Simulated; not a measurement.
# Cl2H2OSn: single points with varied inputs, part 2 of 2

Gaussian basis; the settings change from run to run. Earlier steps stand in the parts before.

## (7) BHLYP/ANO-RCC-VTZP

Set apart from the defaults: unrestricted orbitals, atoms shaken by 0.08 Å, D4 dispersion.

Input file in.yaml:

```yaml
crystal:
  periodic: [false, false, false]
  atoms:
    - {symbol: O, position_ang: [0.052672, 1.428945, -0.895297]}
    - {symbol: Sn, position_ang: [0.118519, -0.043488, 0.538745]}
    - {symbol: Cl, position_ang: [1.698504, -1.658083, 0.087698]}
    - {symbol: Cl, position_ang: [-1.946541, -1.187685, 0.271769]}
    - {symbol: H, position_ang: [-0.002683, 1.101305, -1.750150]}
    - {symbol: H, position_ang: [0.247471, 0.630500, 2.022732]}
basis:
  gaussian: {orbitals: ANO-RCC-VTZP}
magnetization: {spin_polarized: true, initial_magnetization: 0}
hamiltonian: {xc: {name: BHLYP}, dispersion: d4}
```

The run is started by

```bash
dft run in.yaml --threads 2 --pin off --events-out ev --progress --plain --max-ram 32768MiB --backend cpu
```

Output:

```text
Functional definition: BHLYP
  name "BHLYP"
  cite "Becke, J. Chem. Phys. 98, 1372 (1993) doi:10.1063/1.464304"
  cite "Becke, Phys. Rev. A 38, 3098 (1988) doi:10.1103/PhysRevA.38.3098"
  cite "Lee, Yang & Parr, Phys. Rev. B 37, 785 (1988) doi:10.1103/PhysRevB.37.785"
  parameter a = 0.5
  exchange = (1 - a)*b88_x + a*exact_x
  correlation = lyp_c
1319 factors; integrals over basis functions are off by at most 1.0e-3 eV
mean field evaluation 1: about -195272.8638 eV, gradient 3.9e1 eV
mean field evaluation 2: about -195263.3639 eV, gradient 6.3e1 eV
mean field evaluation 4: about -195278.2733 eV, gradient 2.4e0 eV
mean field evaluation 8: about -195278.3555 eV, gradient 1.9e-1 eV
mean field evaluation 16: about -195278.3556 eV, gradient 6.7e-5 eV
mean field -195278.35557033 eV, -7176.3472027861 hartree, gradient 1.8e-5 eV, S^2 0.000000; 0 other end points of the search recorded, 0 dependent functions left out
reference -195278.35578674 eV, -7176.3472107391 hartree; 47, 47 occupied and 147, 147 virtual orbitals, 1319 factors
Total energy: -195278.60466470 eV, -7176.3563568355 hartree
Relativity: scalar
```

Run time: 32 s. Hardware: 2 threads, shared host; peak memory 0.85 GiB.

⟨S²⟩ 0.000.

## (8) MP2/def2-SVP

This run has unrestricted orbitals, atoms shaken by 0.15 Å, finite nuclei, correlated electrons set to outside_noble_gas.

Input file in.yaml:

```yaml
crystal:
  periodic: [false, false, false]
  atoms:
    - {symbol: O, position_ang: [0.094160, 1.379669, -1.098481]}
    - {symbol: Sn, position_ang: [0.004683, -0.128301, 0.315770]}
    - {symbol: Cl, position_ang: [1.671159, -2.026562, 0.033510]}
    - {symbol: Cl, position_ang: [-1.769819, -1.390746, -0.042276]}
    - {symbol: H, position_ang: [-0.214852, 0.817040, -1.686417]}
    - {symbol: H, position_ang: [0.257651, 0.708118, 2.018652]}
basis:
  gaussian: {orbitals: def2-SVP, nuclear_model: gaussian}
magnetization: {spin_polarized: true, initial_magnetization: 0}
hamiltonian: {xc: {name: HF}}
correlation: {method: mp2, electrons: outside_noble_gas}
output: {forces: true}
```

Same command.

Output, shortened:

```text
Functional definition: HF
  name "HF"
  cite "Fock, Z. Phys. 61, 126 (1930) doi:10.1007/BF01340294"
  parent pbe
[...]
889 factors; integrals over basis functions are off by at most 7.0e-4 eV
[...]
mean field -32873.02494954 eV, -1208.0613847591 hartree, gradient 2.9e-6 eV, S^2 0.000000; 0 other end points of the search recorded, 0 dependent functions left out
20 core orbitals not correlated: weight in the atoms' cores, before any rotation towards them, 0.915 or more for the frozen orbitals, at most 0.100 for the correlated occupied ones
reference -32873.02494954 eV, -1208.0613847591 hartree; 13, 13 occupied and 53, 53 virtual orbitals, 889 factors
second order -14.71068181 eV of doubles, -0.00000000 eV of singles
[...]
Total energy: -32887.73563136 eV, -1208.6019923445 hartree
Atom 0 at     0.094160     1.379669    -1.098481 Å, force     2.446232     2.611207     6.403946 eV/Å
Atom 1 at     0.004683    -0.128301     0.315770 Å, force     3.946153     1.719875     1.949331 eV/Å
Atom 2 at     1.671159    -2.026562     0.033510 Å, force    -1.062931     1.783405     0.169885 eV/Å
Atom 3 at    -1.769819    -1.390746    -0.042276 Å, force    -2.305298    -1.120127    -0.384519 eV/Å
Atom 4 at    -0.214852     0.817040    -1.686417 Å, force    -2.666670    -3.951419    -6.172718 eV/Å
Atom 5 at     0.257651     0.708118     2.018652 Å, force    -0.357485    -1.042940    -1.965925 eV/Å
Dipole moment:    -0.320586     0.190526     0.135771 e Å
```

Run time: 8 s. Hardware: 2 threads, shared host.

Largest force 7.799 eV/Å, dipole 1.91 D, ⟨S²⟩ 0.000.

## (9) SPW92/ANO-RCC-VTZP

Input file in.yaml:

```yaml
crystal:
  periodic: [false, false, false]
  atoms:
    - {symbol: O, position_ang: [0.093623, 1.311334, -0.880381]}
    - {symbol: Sn, position_ang: [0.037731, -0.096961, 0.449959]}
    - {symbol: Cl, position_ang: [1.666632, -1.651217, -0.067932]}
    - {symbol: Cl, position_ang: [-1.980782, -1.203099, 0.251455]}
    - {symbol: H, position_ang: [-0.030686, 0.998437, -1.780751]}
    - {symbol: H, position_ang: [0.255682, 0.577505, 1.981549]}
basis:
  gaussian: {orbitals: ANO-RCC-VTZP}
hamiltonian: {xc: {name: SPW92}}
output: {forces: true}
```

Launched as before.

Output, shortened:

```text
Functional definition: SPW92
  name "SPW92"
  cite "Dirac, Proc. Camb. Phil. Soc. 26, 376 (1930) doi:10.1017/S0305004100016108"
  cite "Slater, Phys. Rev. 81, 385 (1951) doi:10.1103/PhysRev.81.385"
  cite "Perdew & Wang, Phys. Rev. B 45, 13244 (1992) doi:10.1103/PhysRevB.45.13244"
[...]
1630 factors; their error is unknown
[...]
mean field -195019.35038794 eV, -7166.8289378932 hartree, gradient 5.1e-5 eV, S^2 0.000000; 0 other end points of the search recorded, 0 dependent functions left out
[...]
reference -195019.35046699 eV, -7166.8289407982 hartree; 47, 47 occupied and 147, 147 virtual orbitals, 1630 factors
Total energy: -195019.35046699 eV, -7166.8289407982 hartree
Relativity: scalar
Atom 0 at     0.093623     1.311334    -0.880381 Å, force     0.082093     0.192254     0.620941 eV/Å
Atom 1 at     0.037731    -0.096961     0.449959 Å, force    -0.019449    -0.082005    -0.108088 eV/Å
Atom 2 at     1.666632    -1.651217    -0.067932 Å, force    -0.050445     0.037367     0.000769 eV/Å
Atom 3 at    -1.980782    -1.203099     0.251455 Å, force     0.057319     0.024300    -0.008304 eV/Å
Atom 4 at    -0.030686     0.998437    -1.780751 Å, force    -0.081747    -0.224269    -0.572815 eV/Å
Atom 5 at     0.255682     0.577505     1.981549 Å, force     0.012230     0.052353     0.067497 eV/Å
Dipole moment:     0.027297     0.163122     0.105947 e Å
```

Wall time 9 s (2 threads, shared host); peak memory 0.43 GiB.

Largest force 0.655 eV/Å, dipole 0.94 D.

## (10) B97M-V/def2-SVPD

Options: multiplicity 3, coordinates scaled by 1.12, density fitting with def2-universal-jkfit.

Input file in.yaml:

```yaml
crystal:
  periodic: [false, false, false]
  atoms:
    - {symbol: O, position_ang: [0.104858, 1.468694, -0.986027]}
    - {symbol: Sn, position_ang: [0.042258, -0.108596, 0.503954]}
    - {symbol: Cl, position_ang: [1.866628, -1.849363, -0.076084]}
    - {symbol: Cl, position_ang: [-2.218476, -1.347471, 0.281630]}
    - {symbol: H, position_ang: [-0.034368, 1.118249, -1.994441]}
    - {symbol: H, position_ang: [0.286364, 0.646805, 2.219335]}
basis:
  gaussian: {orbitals: def2-SVPD, fitting: {mean_field: def2-universal-jkfit}}
magnetization: {spin_polarized: true, initial_magnetization: 2}
hamiltonian: {xc: {name: B97M-V}}
```

Same command.

Output, shortened:

```text
Functional definition: B97M-V
  name "B97M-V"
  cite "Mardirossian & Head-Gordon, J. Chem. Phys. 142, 074111 (2015) doi:10.1063/1.4907719"
  cite "Becke, J. Chem. Phys. 107, 8554 (1997) doi:10.1063/1.475007"
  cite "Vydrov & Van Voorhis, J. Chem. Phys. 133, 244103 (2010) doi:10.1063/1.3521275"
  # Of w^i u^j: cxij and so on, Table III.
[...]
  gx(w, u) = cx00 + cx01*u + cx02*u^2 + (cx10 + cx11*u)*w
  gss(w, u) = css00 + css02*u^2 + css10*w + (css32*w^3 + css42*w^4)*u^2
  gos(w, u) = cos00 + cos01*u + cos03*u^3 + cos10*w + cos32*w^3*u^2
[...]
      + integral(e_c_pw_mod_opposite_spin*gos(b97_w_opposite, b97_u_opposite)) + vv10(b, c)
587 factors; integrals over basis functions are off by at most 4.1e-1 eV
[...]
mean field -32938.68881842 eV, -1210.4744874317 hartree, gradient 1.3e-6 eV, S^2 2.010960; 10 other end points of the search recorded, 0 dependent functions left out
reference -32938.68889653 eV, -1210.4744903022 hartree; 34, 32 occupied and 91, 93 virtual orbitals, 587 factors
Total energy: -32938.68889653 eV, -1210.4744903022 hartree
```

Wall time 86 s (2 threads, shared host); peak memory 0.42 GiB.

⟨S²⟩ 2.011.

## (11) The runs in one table

```csv
level,charge,multiplicity,geometry,functions,energy (eV),time
LC-wPBE/def2-SVPD,-1,2,relaxed,125,-32943.000,9 s
CAM-B3LYP/def2-TZVPP,0,1,relaxed,193,-32960.914,8 s
B97M-V/def2-TZVPD,0,1,scaled,206,-32953.795,15 s
revPBE/ANO-RCC-VTZP,0,1,relaxed,194,-195271.126,8.5 s
B2PLYP/STO-3G,0,1,relaxed,52,-192025.543,9.6 s
BHLYP/ANO-RCC-VTZP,0,1,shaken,194,-195278.605,32 s
MP2/def2-SVP,0,1,shaken,86,-32887.736,8 s
SPW92/ANO-RCC-VTZP,0,1,relaxed,194,-195019.350,9 s
B97M-V/def2-SVPD,0,3,scaled,125,-32938.689,86 s
```

## (12) What came out

This closing draws on all 2 parts.

| quantity | value |
| --- | --- |
| runs | 9 |
| quickest | MP2/def2-SVP, 8 s |
| slowest | B97M-V/def2-SVPD, 86 s |
| spread of total energies, same state and geometry | 162310.2 eV |
| dipole, same state and geometry | 0.91 to 2.53 D |

**Reading.** Run time spans a factor of 11, from MP2/def2-SVP to B97M-V/def2-SVPD. The jobs differ in tasks and options as well as level. The totals spread over 162310 eV; they can't be compared across methods or bases. Some of these runs are scalar-relativistic and others not, which shifts the totals of all-electron atoms past neon by eV; core potentials, where a basis has them, take the core out of the total altogether. At the PBE0-D4/def2-TZVP geometry and in the same state, runs without warnings or point charges leave forces up to 3.71 eV/Å (B2PLYP/STO-3G), against 7.8 eV/Å where the atoms were moved. At that geometry and state the dipole changes by 177 % between the lowest and highest value.
